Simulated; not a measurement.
# Mg3CdS2: a trial structure relaxed, part 3 of 3

The task: take a trial cell of Mg3CdS2 to zero force and stress.

DFT PBE, scalar-relativistic, plane waves, PAW. Earlier steps stand in the parts before.

## (5) Can this result be trusted?

The program finished normally, with warnings (cutoff below recommended). It gives a pressure of -56 GPa, far from the sound run.

Look at the input: basis.ecutwfc is 80 eV. The cutoff lies far under what these potentials need. The potentials' recommended cutoff is 420 eV.

The way back: set basis.ecutwfc to 420.

```
    run     ending    energy change  pressure (GPa)  gap (eV)  force (eV/Å)  cycles   time
 step 3  converged                0             0.0      0.00          0.00       -   60 s
altered  converged  +279.76 eV/atom           -55.5      0.00          0.00      11  1.5 s
```

Changing the cutoff moves the energy by +279.76 eV/atom, and the pressure goes from 0.0 to -55.5 GPa. The lower cutoff gives the higher energy: the smaller basis describes the state less well. The log warns that the cutoff is under what these potentials recommend, so the shift is basis error.

## (6) Relaxing again on a mesh for the new cell

File input.yaml:

```yaml
crystal:
  lattice:
    - [6.6355258572, 0.0, 0.0]
    - [-3.3177629286, 5.7465339598, 0.0]
    - [0.0, 0.0, 3.4973741092]
  atoms:
    - { symbol: Mg, position: [0.0, 0.5, 0.5] }
    - { symbol: Mg, position: [0.5, 0.5, 0.5] }
    - { symbol: Mg, position: [0.5, 0.0, 0.5] }
    - { symbol: Cd, position: [0.0, 0.0, 0.0] }
    - { symbol: S, position: [0.6666666667, 0.3333333333, 0.0] }
    - { symbol: S, position: [0.3333333333, 0.6666666667, 0.0] }
basis:
  ecutwfc: 420
kpoints:
  mp_grid: { grid: [6, 6, 10] }
hamiltonian:
  xc: pbe
scf:
  occupations: { method: gaussian, width: 0.1 }
output:
  forces: true
  stress: true
  eigenvalues: true
relax:
  adjacent_minimum: "off"
  f_tol: 0.01
  max_steps: 80
  cell: { stress_tol: 0.05 }
```

Launch:

```console
> dft run input.yaml --threads 1 --pin off --max-ram 2560MiB --backend cpu --events-out ev --progress --plain --runs-dir out
```

The log of the run (excerpt; [...] marks lines left out):

```text
Warning: RAYON_NUM_THREADS=1 ignored (pool sized by the plan → 1); use --threads N
[...]
Pseudopotentials: kind: paw
Pseudopotential: Mg, paw, valence charge 10, recommended cutoff 420 eV (normal), Mg.paw
Pseudopotential: Cd, paw, valence charge 20, recommended cutoff 420 eV (normal), Cd.paw
Pseudopotential: S, paw, valence charge 6, recommended cutoff 420 eV (normal), S.paw
Functional definition: PBE
[...]
Crystal: 6 atoms, lattice volume = 133.359 Å³
[...]
  cell:  # Å, volume = 133.7073 Å³
    - [6.676106344851125, 0.0, 0.0]
    - [-3.3380531724255627, 5.781677693007548, 0.0]
    - [0.0, 0.0, 3.464000737868321]
  atoms:
    - { symbol: Mg, position: [0.0, 0.5, 0.5] }
    - { symbol: Mg, position: [0.5, 0.5, 0.5] }
    - { symbol: Mg, position: [0.5, 2.792886340791825e-36, 0.5] }
    - { symbol: Cd, position: [5.801803191859928e-36, 8.378659022375477e-36, 0.0] }
    - { symbol: S, position: [0.6666666666666667, 0.3333333333333333, 0.0] }
    - { symbol: S, position: [0.33333333333333337, 0.6666666666666669, 0.0] }
```

It took 19 s on 1 thread of Intel Xeon 6975P-C (Granite Rapids), shared host; peak memory 0.53 GiB.

Step by step:

| step | energy from step 1 (eV/cell) | largest force component (eV/Å) | pressure (GPa) | volume (Å³) |
| --- | --- | --- | --- | --- |
| 1 | 0.0000 | 0.0000 | 0.03 | 133.36 |
| 2 | -0.0046 | 0.0000 | -0.01 | 133.71 |
| 3 | -0.0046 | 0.0000 | -0.01 | 133.71 |

Step 1 is the start. Step 3 repeats the geometry before it on a plane-wave basis chosen anew for that cell, so its energy need not be comparable with the rows above.

|  | before | after | change |
| --- | --- | --- | --- |
| a (Å) | 6.636 | 6.676 | +0.6 % |
| b (Å) | 6.636 | 6.676 | +0.6 % |
| c (Å) | 3.497 | 3.464 | -1.0 % |
| volume (Å³/atom) | 22.23 | 22.28 | +0.3 % |
| shortest distance (Å) | 2.594 | 2.591 | -0.1 % |
| space group (0.01 Å) | P6/mmm | P6/mmm | same |

Forces and stress were held to the start's 24 operations: a distortion of lower symmetry was not tested.

## (7) Changing settings: occupations.width 0.3, dr2_threshold 1.0e-05, chi_scale 0.3

Edit input.yaml of step 6 so:

```diff
@@ -19,7 +19,9 @@
 scf:
-  occupations: { method: gaussian, width: 0.1 }
+  occupations: { method: gaussian, width: 0.3 }
+  convergence: { dr2_threshold: 1.0e-05 }
+  initial_density: { chi_scale: 0.3 }
 output:
   forces: true
+  eigenvalues: true
   stress: true
-  eigenvalues: true
 relax:
```

Launch:

```console
> dft run input.yaml --threads 1 --pin off --max-ram 2560MiB --backend cpu --events-out ev --progress --plain --runs-dir out
```

The log of the run (excerpt; [...] marks lines left out):

```text
Warning: scf.convergence.dr2_threshold = 1e-5 eV is looser than this run's default, which is 1e-7 eV or tighter. The error in the forces grows as the threshold's square root, so leave the key out unless less accurate forces are enough
Warning: relax.cell: scf.convergence.dr2_threshold = 1e-5 eV is looser than the 6e-10 eV advised for a relaxation that steers and ends on the stress (1e-10 eV for each atom of the cell: 6). What an SCF threshold leaves in a stress goes as its square root, and in the free energy as the [...]
Warning: RAYON_NUM_THREADS=1 ignored (pool sized by the plan → 1); use --threads N
[...]
[... 1 set-up line as earlier in the session ...]
[...]
  F+E_penalty+E_count = -15833.58102541 eV   max|allowed force component| = 7.401e-17 eV/Å   (the final SCF, on the basis selected at the relaxed cell)
  cell:  # Å, volume = 133.6008 Å³
    - [6.682506615145832, 0.0, 0.0]
    - [-3.341253307572916, 5.787220489673852, 0.0]
    - [0.0, 0.0, 3.4546147741834994]
  atoms:
    - { symbol: Mg, position: [0.0, 0.5000000000000001, 0.5000000000000001] }
    - { symbol: Mg, position: [0.5000000000000001, 0.5000000000000001, 0.5000000000000001] }
    - { symbol: Mg, position: [0.5000000000000001, 2.967441737091314e-36, 0.5000000000000001] }
    - { symbol: Cd, position: [2.119729782778433e-36, 9.076880607573433e-36, 0.0] }
    - { symbol: S, position: [0.666666666666667, 0.33333333333333337, 0.0] }
    - { symbol: S, position: [0.33333333333333337, 0.6666666666666669, 0.0] }
```

It took 17 s on 1 thread of Intel Xeon 6975P-C (Granite Rapids), shared host; peak memory 0.51 GiB.

```
    run     ending        energy change  pressure (GPa)  gap (eV)  force (eV/Å)  cycles  time
 step 6  converged                    0             0.0      0.00          0.00       -  19 s
variant  converged  -0.7 meV/atom (σ→0)             0.0      0.00          0.00       -  17 s
```

Changing the smearing, convergence setting and start moves the energy by -0.7 meV/atom (σ→0 values), and the final volume goes from 133.71 to 133.60 Å³.

## (8) Results

This closing draws on all 3 parts. Changes of volume or cell count from the first structure of part 1.

| quantity | value |
| --- | --- |
| symmetry at the end (tolerance 0.05 Å) | space group P6/mmm (No. 191) |
| conventional cell | a = 6.676 Å, b = 6.676 Å, c = 3.464 Å, α = 90.00°, β = 90.00°, γ = 120.00° |
| volume | 22.28 Å³/atom |
| energy over the elements | -0.59 eV/atom |
| gap on the mesh | none (metal) |

**Reading.** The space group P6/mmm (No. 191) is kept, and the volume per atom grows by 1.9 % from the first guess. A negative formation energy is needed for stability but isn't enough; other structures and compounds were not set against it here. No finished test with a distortion of lower symmetry is shown, so the end may be a saddle point. Spin polarisation is off in the runs that give these values; a magnetic solution could lie lower.
